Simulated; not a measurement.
# In2Ag: one candidate structure, part 2 of 2

Where does In2Ag go from the start given, structure reported for this formula (I4/mcm, No. 140)?

DFT PBE, scalar-relativistic, plane waves, PAW. Earlier steps stand in the parts before.

## 4. The relaxation

The COD entry's cell or inner coordinates are ideal or old and differ from later refinements, so a difference from it is no clean test against experiment.

Input file input.yaml:

```yaml
crystal:
  lattice:
    - [-3.4157797524, 3.4157797524, 3.0425261624]
    - [3.4157797524, -3.4157797524, 3.0425261624]
    - [3.4157797524, 3.4157797524, -3.0425261624]
  atoms:
    - { symbol: In, position: [0.1589722568, 0.6589722568, 0.8179445136] }
    - { symbol: In, position: [0.6589722568, 0.8410277432, 0.5] }
    - { symbol: In, position: [0.8410277432, 0.3410277432, 0.1820554864] }
    - { symbol: In, position: [0.3410277432, 0.1589722568, 0.5] }
    - { symbol: Ag, position: [0.75, 0.75, 0.0] }
    - { symbol: Ag, position: [0.25, 0.25, 0.0] }
basis:
  ecutwfc: 420
kpoints:
  mp_grid: { grid: [8, 8, 8] }
hamiltonian:
  xc: pbe
scf:
  occupations: { method: gaussian, width: 0.1 }
output:
  forces: true
  stress: true
  eigenvalues: true
relax:
  adjacent_minimum: "off"
  f_tol: 0.01
  max_steps: 80
  cell: { stress_tol: 0.05 }
```

Launch:

```
> dft run input.yaml --threads 1 --pin off --max-ram 2560MiB --backend cpu --events-out ev --progress --plain --runs-dir out
```

Standard output:

```text
Warning: RAYON_NUM_THREADS=1 ignored (pool sized by the plan → 1); use --threads N
Engine: dft, aarch64-unknown-linux-gnu
Pseudopotentials: kind: paw
Pseudopotential: In, paw, valence charge 13, recommended cutoff 420 eV (normal), In.paw
Pseudopotential: Ag, paw, valence charge 19, recommended cutoff 420 eV (normal), Ag.paw
Functional definition: PBE
  parameter kappa = 0.804
  parameter beta = 0.06672455060314922
  exchange = pbe_x(kappa = kappa, mu = beta*pi^2/3)
  correlation = pbe_c(beta = beta)
Crystal: 6 atoms, lattice volume = 141.995 Å³
Basis set: ecut = 420 eV, 2799 PW (Γ), exchange–correlation on 80×80×80 points (8 copies of the dense FFT grid, shifted against one another)
Bands: 54, of which v1, the nominal top of the filled ones, is band 45 counted from 1 (44 counted from 0)
Symmetry: 16 space group operations
Space group: I4/mcm (ITA 140), of the structure as read, at distance tolerance 5.2e-5 Å
k-points: 59 of 512
Non-local potential: In, projectors of the file, l = 0: 2, l = 1: 2, l = 2: 2, l = 3: 2
Non-local potential: Ag, projectors of the file, l = 0: 3, l = 1: 2, l = 2: 2, l = 3: 1
PAW form: soft (Blöchl's): semilocal exchange-correlation on the pseudo side does not see the compensation charge
PAW one-centre angular grid: In, 590 points (default); XC on 64 Gauss nodes
PAW one-centre angular grid: Ag, 590 points (default); XC on 64 Gauss nodes
Initial density: superposition of atomic densities (neutral atoms: chi_scale 0, normalization atom), corrected by the library's trained network
Initial wavefunctions: pseudopotential atomic-orbital guess
Functional: x = pbe(κ = 0.804, μ = 0.2195149727645171), c = pbe(β = 0.06672455060314922)
SCF iter   1: F=—  HF=-37572.640911 eV  |F-HF|=—  |Δ(HF+E_count)|=         —  Δρ=1.01e-3  dr2=1.26e-3  ethr=1.77e-3  ⟨swp⟩=6.9  Hψ=11973  notcnv=0  defer=26
preconditioner: auto → Kerker (q_TF=auto, 2.529 Å⁻¹)  [metal: Δε(μ)=0.033 eV  Ē_g=13.246 eV  σ=0.100 eV  W_gap=0.18  n_scr=42 (ndim 8)  ℏωp=26.8 eV  f_vac=0.000  D(μ)=2.70/eV (n_scr^D=16)]
SCF iter   2: F=—  HF=-37572.642089 eV  |F-HF|=—  |Δ(HF+E_count)|=   1.18e-3  Δρ=6.62e-4  dr2=5.44e-4  ethr=1.40e-6  ⟨swp⟩=2.2  Hψ=5893  notcnv=0  defer=31
SCF iter   3: F=—  HF=-37572.642226 eV  |F-HF|=—  |Δ(HF+E_count)|=   1.37e-4  Δρ=3.07e-4  dr2=1.83e-4  ethr=6.04e-7  ⟨swp⟩=2.0  Hψ=5559  notcnv=0  defer=31
SCF iter   4: F=—  HF=-37572.642195 eV  |F-HF|=—  |Δ(HF+E_count)|=   3.14e-5  Δρ=7.35e-5  dr2=8.89e-6  ethr=2.03e-7  ⟨swp⟩=2.0  Hψ=3904  notcnv=0  defer=31
SCF iter   5: F=—  HF=-37572.642192 eV  |F-HF|=—  |Δ(HF+E_count)|=   2.55e-6  Δρ=2.76e-5  dr2=1.40e-6  ethr=9.88e-9  ⟨swp⟩=3.0  Hψ=5546  notcnv=0  defer=31
SCF iter   6: F=—  HF=-37572.642192 eV  |F-HF|=—  |Δ(HF+E_count)|=   1.65e-7  Δρ=1.09e-5  dr2=2.27e-7  ethr=1.55e-9  ⟨swp⟩=2.3  Hψ=5042  notcnv=0  defer=31
SCF iter   7: F=-37572.642192 eV  HF=-37572.642192 eV  |F-HF|=1.48e-8  |Δ(HF+E_count)|=   3.80e-8  Δρ=3.26e-6  dr2=2.85e-8  ethr=1.11e-10  ⟨swp⟩=8.6  Hψ=12469  notcnv=0
SCF 1 converged in 7 iterations: F = -37572.642192 eV  dr2 = 2.85e-8
relax step   1: F+E_penalty+E_count = -37572.64219204 eV  Δ(F+E_penalty+E_count) = +0.000e0 eV  max|allowed force component| = 1.494e-2 eV/Å  Δτ_max = 0.0000 Å  P = -0.231 GPa  Ω = 141.995 Å³  (7 SCF iters, dr2 threshold 1.00e-7 eV, accepted)
Crystal: 6 atoms, lattice volume = 140.678 Å³
Basis set: ecut = 420 eV, 2757 PW (Γ), exchange–correlation on 80×80×80 points (8 copies of the dense FFT grid, shifted against one another)
Initial density: handed on by an earlier stage of this run
Initial wavefunctions: those handed on with the density
iter 1 solved again at ethr=4.19e-6 eV; its pass at ethr=3.10e-3 eV (dr2=3.77e-3 eV) is discarded
SCF iter   1: F=—  HF=-37572.679279 eV  |F-HF|=—  |Δ(HF+E_count)|=         —  Δρ=1.50e-3  dr2=3.66e-3  ethr=4.19e-6  ⟨swp⟩=1.9  Hψ=17058  notcnv=0
preconditioner: auto → Kerker (q_TF=auto, 2.533 Å⁻¹)  [metal: Δε(μ)=0.066 eV  Ē_g=13.277 eV  σ=0.100 eV  W_gap=0.35  n_scr=42 (ndim 8)  ℏωp=26.9 eV  f_vac=0.000  D(μ)=2.85/eV (n_scr^D=16)]
SCF iter   2: F=—  HF=-37572.678792 eV  |F-HF|=—  |Δ(HF+E_count)|=   4.87e-4  Δρ=7.55e-4  dr2=8.11e-4  ethr=4.06e-6  ⟨swp⟩=2.0  Hψ=3722  notcnv=0
SCF iter   3: F=—  HF=-37572.678743 eV  |F-HF|=—  |Δ(HF+E_count)|=   4.87e-5  Δρ=3.21e-4  dr2=2.28e-4  ethr=9.01e-7  ⟨swp⟩=1.2  Hψ=3196  notcnv=0
SCF iter   4: F=—  HF=-37572.678720 eV  |F-HF|=—  |Δ(HF+E_count)|=   2.29e-5  Δρ=1.08e-4  dr2=1.99e-5  ethr=2.53e-7  ⟨swp⟩=2.0  Hψ=4004  notcnv=0
SCF iter   5: F=—  HF=-37572.678718 eV  |F-HF|=—  |Δ(HF+E_count)|=   2.63e-6  Δρ=4.58e-5  dr2=2.82e-6  ethr=2.21e-8  ⟨swp⟩=2.1  Hψ=5789  notcnv=0
SCF iter   6: F=-37572.678717 eV  HF=-37572.678717 eV  |F-HF|=8.40e-8  |Δ(HF+E_count)|=   4.86e-7  Δρ=8.30e-6  dr2=1.31e-7  ethr=6.67e-10  ⟨swp⟩=6.2  Hψ=12304  notcnv=0
SCF 2 converged in 6 iterations: F = -37572.678717 eV  dr2 = 1.31e-7
relax step   2: F+E_penalty+E_count = -37572.67871721 eV  Δ(F+E_penalty+E_count) = -3.653e-2 eV  max|allowed force component| = 3.434e-2 eV/Å  Δτ_max = 0.0126 Å  P = -0.003 GPa  Ω = 140.678 Å³  energy of the carried Pulay correction = +3.956e-4 eV  (6 SCF iters, dr2 threshold 6.00e-7 eV, accepted)
Crystal: 6 atoms, lattice volume = 137.870 Å³
Basis set: ecut = 420 eV, 2677 PW (Γ), exchange–correlation on 80×80×80 points (8 copies of the dense FFT grid, shifted against one another)
iter 1 solved again at ethr=3.34e-5 eV; its pass at ethr=3.10e-3 eV (dr2=3.01e-2 eV) is discarded
SCF iter   1: F=—  HF=-37572.640439 eV  |F-HF|=—  |Δ(HF+E_count)|=         —  Δρ=5.10e-3  dr2=2.98e-2  ethr=3.34e-5  ⟨swp⟩=1.7  Hψ=17391  notcnv=0
preconditioner: auto → Kerker (q_TF=auto, 2.541 Å⁻¹)  [metal: Δε(μ)=0.027 eV  Ē_g=13.356 eV  σ=0.100 eV  W_gap=0.15  n_scr=34 (ndim 8)  ℏωp=27.2 eV  f_vac=0.000  D(μ)=3.32/eV (n_scr^D=16)]
SCF iter   2: F=—  HF=-37572.635149 eV  |F-HF|=—  |Δ(HF+E_count)|=   5.29e-3  Δρ=2.58e-3  dr2=8.33e-3  ethr=3.31e-5  ⟨swp⟩=2.0  Hψ=5356  notcnv=0
SCF iter   3: F=—  HF=-37572.634220 eV  |F-HF|=—  |Δ(HF+E_count)|=   9.29e-4  Δρ=7.62e-4  dr2=1.31e-3  ethr=9.25e-6  ⟨swp⟩=2.0  Hψ=4500  notcnv=0
SCF iter   4: F=—  HF=-37572.634101 eV  |F-HF|=—  |Δ(HF+E_count)|=   1.18e-4  Δρ=3.04e-4  dr2=1.55e-4  ethr=1.46e-6  ⟨swp⟩=2.0  Hψ=3968  notcnv=0
SCF iter   5: F=—  HF=-37572.634064 eV  |F-HF|=—  |Δ(HF+E_count)|=   3.73e-5  Δρ=7.96e-5  dr2=1.02e-5  ethr=1.72e-7  ⟨swp⟩=2.0  Hψ=4195  notcnv=0
SCF iter   6: F=—  HF=-37572.634064 eV  |F-HF|=—  |Δ(HF+E_count)|=   2.83e-7  Δρ=2.16e-5  dr2=1.13e-6  ethr=1.13e-8  ⟨swp⟩=2.9  Hψ=5650  notcnv=0
SCF iter   7: F=-37572.634064 eV  HF=-37572.634064 eV  |F-HF|=7.55e-9  |Δ(HF+E_count)|=   9.20e-8  Δρ=4.70e-6  dr2=3.86e-8  ethr=6.67e-10  ⟨swp⟩=6.3  Hψ=12360  notcnv=0
SCF 3 converged in 7 iterations: F = -37572.634064 eV  dr2 = 3.86e-8
relax step   3: F+E_penalty+E_count = -37572.63406398 eV  Δ(F+E_penalty+E_count) = +4.465e-2 eV  max|allowed force component| = 2.626e-1 eV/Å  Δτ_max = 0.0946 Å  P = +1.004 GPa  Ω = 137.870 Å³  energy of the carried Pulay correction = +1.260e-3 eV  (7 SCF iters, dr2 threshold 6.00e-7 eV, rejected (line search))
[... 16 lines left out ...]
relax step   4: F+E_penalty+E_count = -37572.68911089 eV  Δ(F+E_penalty+E_count) = -1.039e-2 eV  max|allowed force component| = 2.489e-2 eV/Å  Δτ_max = 0.0168 Å  P = -0.100 GPa  Ω = 140.668 Å³  energy of the carried Pulay correction = +3.987e-4 eV  (10 SCF iters, accepted)
[... 9 lines left out ...]
relax step   5: F+E_penalty+E_count = -37572.69011464 eV  Δ(F+E_penalty+E_count) = -1.004e-3 eV  max|allowed force component| = 5.561e-3 eV/Å  Δτ_max = 0.0054 Å  P = -0.011 GPa  Ω = 140.390 Å³  energy of the carried Pulay correction = +4.828e-4 eV  (5 SCF iters, dr2 threshold 9.63e-8 eV, accepted)
Initial wavefunctions: pseudopotential atomic-orbital guess (no wavefunctions were taken with the density)
iter 1 solved again at ethr=6.00e-8 eV; its pass at ethr=3.10e-3 eV (dr2=5.40e-5 eV) is discarded
SCF iter   1: F=—  HF=-37572.689629 eV  |F-HF|=—  |Δ(HF+E_count)|=         —  Δρ=8.30e-5  dr2=1.47e-6  ethr=6.00e-8  ⟨swp⟩=3.1  Hψ=19830  notcnv=0
preconditioner: auto → Kerker (q_TF=auto, 2.533 Å⁻¹)  [metal: Δε(μ)=0.038 eV  Ē_g=13.293 eV  σ=0.100 eV  W_gap=0.21  n_scr=42 (ndim 8)  ℏωp=27.0 eV  f_vac=0.000  D(μ)=3.21/eV (n_scr^D=16)]
SCF iter   2: F=—  HF=-37572.689635 eV  |F-HF|=—  |Δ(HF+E_count)|=   6.30e-6  Δρ=4.36e-5  dr2=4.28e-7  ethr=1.64e-9  ⟨swp⟩=2.2  Hψ=5421  notcnv=0
SCF iter   3: F=—  HF=-37572.689637 eV  |F-HF|=—  |Δ(HF+E_count)|=   1.64e-6  Δρ=4.12e-6  dr2=1.61e-8  ethr=4.76e-10  ⟨swp⟩=2.0  Hψ=5657  notcnv=0
SCF iter   4: F=—  HF=-37572.689637 eV  |F-HF|=—  |Δ(HF+E_count)|=   1.64e-9  Δρ=1.24e-6  dr2=4.31e-9  ethr=1.78e-11  ⟨swp⟩=2.0  Hψ=5637  notcnv=0
SCF iter   5: F=—  HF=-37572.689637 eV  |F-HF|=—  |Δ(HF+E_count)|=  1.24e-10  Δρ=4.85e-7  dr2=8.08e-10  ethr=4.79e-12  ⟨swp⟩=2.0  Hψ=3381  notcnv=0
SCF iter   6: F=—  HF=-37572.689637 eV  |F-HF|=—  |Δ(HF+E_count)|=  1.53e-10  Δρ=1.45e-7  dr2=6.28e-11  ethr=1.00e-12  ⟨swp⟩=2.9  Hψ=5449  notcnv=0
SCF iter   7: F=-37572.689637 eV  HF=-37572.689637 eV  |F-HF|=1.46e-11  |Δ(HF+E_count)|=  2.18e-11  Δρ=2.05e-8  dr2=7.08e-13  ethr=1.00e-12  ⟨swp⟩=4.1  Hψ=9529  notcnv=0
SCF 6 converged in 7 iterations: F = -37572.689637 eV  dr2 = 7.08e-13
relax step   6: F+E_penalty+E_count = -37572.68963675 eV  Δ(F+E_penalty+E_count) = +4.779e-4 eV  max|allowed force component| = 5.576e-3 eV/Å  Δτ_max = 0.0000 Å  P = -0.015 GPa  Ω = 140.390 Å³  stress off target by 3.87e-2 GPa  SCF on the basis re-selected at this cell (its energy is not comparable with the rows above)  (7 SCF iters)
basis re-selected at this cell: Δ(F+E_penalty+E_count) = +4.779e-4 eV, ΔP = -0.004 GPa vs the last step (what re-selecting the basis moved, of the pressure what is left beyond the Pulay correction that the steps carried, after the strain that the cell walked since its last selection, with what the two solves' SCF thresholds leave and, on support functions, any second-order correction that the steps lacked; it is no measure of the basis error at this ecutwfc). This SCF's stress stands 3.87e-2 GPa from its target on what of the cell is left free (relax.cell.stress_tol is 5.00e-2 GPa) and its largest allowed force component is 5.58e-3 eV/Å (relax.f_tol is 1.00e-2 eV/Å): within both
SCF converged after 7 iterations
Free energy (F): -37572.689637 eV
Harris-Foulkes:  -37572.689637 eV  (|F-HF|=1.46e-11)
Internal energy: -37572.673570 eV  (E = F + TS)
E sigma→0 (E₀):  -37572.681603 eV
Entropy (-TS):   -0.016067 eV (-2.678 meV/atom)
Fermi energy:    11.848890 eV
--- Per-component energies (eV) ---
  E_band       = -706.882920
  E_kinetic    = 2019.527549
  E_local      = -10213.553033  (includes V_loc(G=0)·N_el)
  E_nonlocal   = 1623.875114
  E_hartree    = 4377.183425
  E_xc         = -1232.491190
  E_vxc        = -868.447460  (∫ρ·V_xc dr)
  E_paw        = -24414.924564  (= ΣΔE_a)
  E_vpaw       = -2022.652711  (= ΣTr[D̂ρ^β])
  E_aug_tail   = 0.000719  (compensation charges beyond the density's cutoff)
  E_ewald      = -9732.291591
  E_smearing   = -0.016067  (= −TS)
  E_closure    = 0.000000  (closes the sum)
  Σ components = -37572.689637   (vs F -37572.689637, Δ=0.00e0)
--- Forces (eV/Å), atoms counted from 1 ---
  atom   1  In    -0.00557637    -0.00557637     0.00000000
  atom   2  In     0.00557637    -0.00557637    -0.00000000
  atom   3  In     0.00557637     0.00557637    -0.00000000
  atom   4  In    -0.00557637     0.00557637     0.00000000
  atom   5  Ag     0.00000000     0.00000000    -0.00000000
  atom   6  Ag    -0.00000000     0.00000000     0.00000000
  max |Σ_I F_I| component: 1.39e-17 eV/Å
--- Stress (GPa, compression-positive) ---
       -0.038661       0.000000       0.000000
        0.000000      -0.038661      -0.000000
        0.000000      -0.000000       0.031162
  P = ⅓ Tr σ = -0.0154 GPa (-0.154 kbar)
--- Band table (eV; the first three rows and the last of 59) ---
  k-point 0: bands = ["-80.6844", "-80.6792", "-44.1794", "-44.1620", "-44.1620", "-44.1551", "-44.1551", "-44.1003", "-2.7825", "-2.7812", "-2.7603", "-2.7425", "-2.7425", "-2.7212", "-2.7028", "-2.6438", "-2.6426", "-2.6426", "-2.6145", "-2.6145", "-2.5893", "-2.5769", "-2.5468", "-2.5468", "-2.5304", "-2.5125", "-2.5125", "-2.5106", "2.7180", "5.9244", "5.9244", "5.9381", "5.9970", "6.7224", "6.8784", "7.1048", "7.5306", "7.5306", "7.7322", "9.4613", "9.4613", "9.4732", "10.5910", "11.0456", "11.3780", "11.3780", "11.4754", "11.9001", "11.9001", "12.6082", "13.8712", "16.9578", "17.0335", "17.3781"]
  k-point 1: bands = ["-80.6844", "-80.6792", "-44.1794", "-44.1620", "-44.1620", "-44.1551", "-44.1551", "-44.1003", "-2.8029", "-2.7750", "-2.7663", "-2.7358", "-2.7356", "-2.7261", "-2.6919", "-2.6490", "-2.6457", "-2.6375", "-2.6217", "-2.6109", "-2.6007", "-2.5712", "-2.5477", "-2.5474", "-2.5232", "-2.5223", "-2.5078", "-2.4968", "2.8236", "5.8829", "5.9425", "5.9641", "5.9977", "6.6992", "6.8975", "7.0808", "7.5256", "7.5311", "7.6904", "8.4699", "9.5087", "9.5129", "10.5871", "10.9219", "10.9720", "11.3740", "12.0469", "12.3734", "12.5640", "13.1878", "14.1541", "15.7920", "15.8286", "18.6433"]
  k-point 2: bands = ["-80.6844", "-80.6792", "-44.1794", "-44.1620", "-44.1620", "-44.1551", "-44.1551", "-44.1003", "-2.8275", "-2.7679", "-2.7610", "-2.7577", "-2.7299", "-2.7216", "-2.6769", "-2.6572", "-2.6414", "-2.6355", "-2.6330", "-2.6150", "-2.6032", "-2.5619", "-2.5563", "-2.5517", "-2.5328", "-2.5043", "-2.4915", "-2.4851", "3.1394", "5.7449", "5.8473", "6.0195", "6.0700", "6.6446", "6.9469", "7.0136", "7.4236", "7.5129", "7.5323", "7.6095", "9.3681", "9.4273", "10.4193", "10.4363", "11.0247", "11.3663", "12.6726", "13.3511", "13.8257", "14.2665", "14.9245", "14.9455", "15.1045", "19.1172"]
  k-point 58: bands = ["-80.6844", "-80.6792", "-44.1795", "-44.1620", "-44.1620", "-44.1551", "-44.1551", "-44.1003", "-2.8342", "-2.8186", "-2.8085", "-2.7155", "-2.6963", "-2.6963", "-2.6854", "-2.6854", "-2.6618", "-2.6546", "-2.6546", "-2.6207", "-2.6094", "-2.5682", "-2.5562", "-2.5394", "-2.4806", "-2.4806", "-2.4657", "-2.4657", "5.2270", "5.7693", "5.9422", "5.9422", "6.2799", "6.2799", "6.8256", "6.8656", "6.8878", "7.1147", "7.1205", "7.2759", "7.4999", "7.4999", "7.8948", "9.6755", "13.5315", "14.0663", "15.1746", "15.1746", "15.2060", "15.2060", "15.3124", "16.8065", "18.2515", "18.2515"]
--- Relaxed structure (5 steps of the walk, 4 accepted, 1 SCFs on fresh bases) ---
  F+E_penalty+E_count = -37572.68963675 eV   max|allowed force component| = 5.576e-3 eV/Å   (the final SCF, on the basis selected at the relaxed cell)
  cell:  # Å, volume = 140.3905 Å³
    - [-3.475007885248635, 3.475007885248635, 2.906471183565495]
    - [3.475007885248635, -3.475007885248635, 2.906471183565495]
    - [3.475007885248635, 3.475007885248635, -2.906471183565495]
  atoms:
    - { symbol: In, position: [0.15537029143354103, 0.6553702914335411, 0.8107405828670822] }
    - { symbol: In, position: [0.6553702914335413, 0.8446297085664589, 0.49999999999999994] }
    - { symbol: In, position: [0.8446297085664589, 0.34462970856645914, 0.1892594171329178] }
    - { symbol: In, position: [0.34462970856645886, 0.15537029143354103, 0.4999999999999999] }
    - { symbol: Ag, position: [0.75, 0.75, -1.5870492992467092e-19] }
    - { symbol: Ag, position: [0.25, 0.25, -1.58704929924671e-19] }
```

It took 2.3 min on 1 thread of Arm Neoverse V2, shared host; peak memory 0.62 GiB.

Relaxation path:

| step | energy from step 1 (eV/cell) | largest force component (eV/Å) | pressure (GPa) | volume (Å³) |
| --- | --- | --- | --- | --- |
| 1 | 0.0000 | 0.0149 | -0.23 | 142.00 |
| 2 | -0.0365 | 0.0343 | 0.00 | 140.68 |
| 3 | 0.0081 | 0.2626 | 1.00 | 137.87 |
| 4 | -0.0469 | 0.0249 | -0.10 | 140.67 |
| 5 | -0.0479 | 0.0056 | -0.01 | 140.39 |
| 6 | -0.0474 | 0.0056 | -0.02 | 140.39 |

Step 1 is the start. Step 6 repeats the geometry before it on a plane-wave basis chosen anew for that cell, so its energy need not be comparable with the rows above. Step 3 was tried and not accepted.

Lengths and angles in the start's conventional setting:

|  | before | after | change |
| --- | --- | --- | --- |
| a (Å) | 6.832 | 6.950 | +1.7 % |
| b (Å) | 6.832 | 6.950 | +1.7 % |
| c (Å) | 6.085 | 5.813 | -4.5 % |
| volume (Å³/atom) | 23.67 | 23.40 | -1.1 % |
| shortest distance (Å) | 2.987 | 2.906 | -2.7 % |
| space group (0.01 Å) | I4/mcm | I4/mcm | same |

Forces and stress were held to the start's 16 operations: a distortion of lower symmetry was not tested.

## 5. Results

What follows sums up all 2 parts. Changes of volume or cell count from the first structure of part 1.

Formation energies count from the elements, computed with the same settings in runs not shown here.

```
                          quantity                                                                      value
               cell (conventional)  a = 6.950 Å, b = 6.950 Å, c = 5.813 Å, α = 90.00°, β = 90.00°, γ = 90.00°
                       space group                                                           I4/mcm (No. 140)
                            volume                                                              23.40 Å³/atom
                   gap on the mesh                                                               none (metal)
formation energy from the elements                                                             -0.033 eV/atom
```

In words: The space group stayed I4/mcm, and from the first guess the volume went from 22.03 to 23.40 Å³/atom. With -0.03 eV/atom it lies under the elements, which doesn't yet make it stable against other compounds of them.
